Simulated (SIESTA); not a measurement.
Si:

```xyz
1
Lattice="2.6205 0.0000 0.0000 -1.3103 2.2695 0.0000 0.0000 0.0000 2.4664" Properties=species:S:1:pos:R:3 pbc="T T T"
Si    0.0000    0.0000    0.0000
```

This isn't the form of Si at room conditions, which is diamond.

| Property | Result |
| --- | --- |
| Program | SIESTA 5.4.2 |
| Task | single point |
| Functional | PBE |
| Potentials or basis | PseudoDojo 0.4 standard (PBE files) |
| Basis | DZP (energy shift 0.002 Ry) |
| Grid cutoff | 500 Ry |
| Energy shift | 0.002 Ry |
| k mesh | 12 × 12 × 11 |
| Occupations | fermi-dirac, width 0.05 eV |
| Spin | no spin polarisation |

On this cell: pressure 3.7 GPa; band gap on the k mesh none (metal or under the smearing width).

The same run follows on a disturbed copy (cell strained at random at fixed volume):

```
Si
1.0
     2.60449    0.00517   -0.01146
    -1.29777    2.25828   -0.00872
    -0.01078   -0.01570    2.49115
Si
1
Direct
  0.98790 0.98721 0.98432
```

Task: What changes?

Result: The energy (extrapolated to zero smearing) moves by -0.3 meV/atom; pressure 3.6 GPa; band gap on the k mesh none (metal or under the smearing width).

Stress tensor (GPa, compression positive):
```
 4.46 -0.44  0.89
-0.44  3.95  1.31
 0.89  1.31  2.40
```

Caveats: the basis of atomic orbitals isn't converged, which shifts pressures, moduli and gaps.

Of two timed runs behind this (PBE single point), the shorter took 26 s of wall time and the longer 28 s, on one thread of Intel Xeon Platinum 8488C (Sapphire Rapids). Launch command of the longer: `siesta < Si.fdf > Si.out 2>&1`. The hosts were shared with other jobs, which can slow a run.
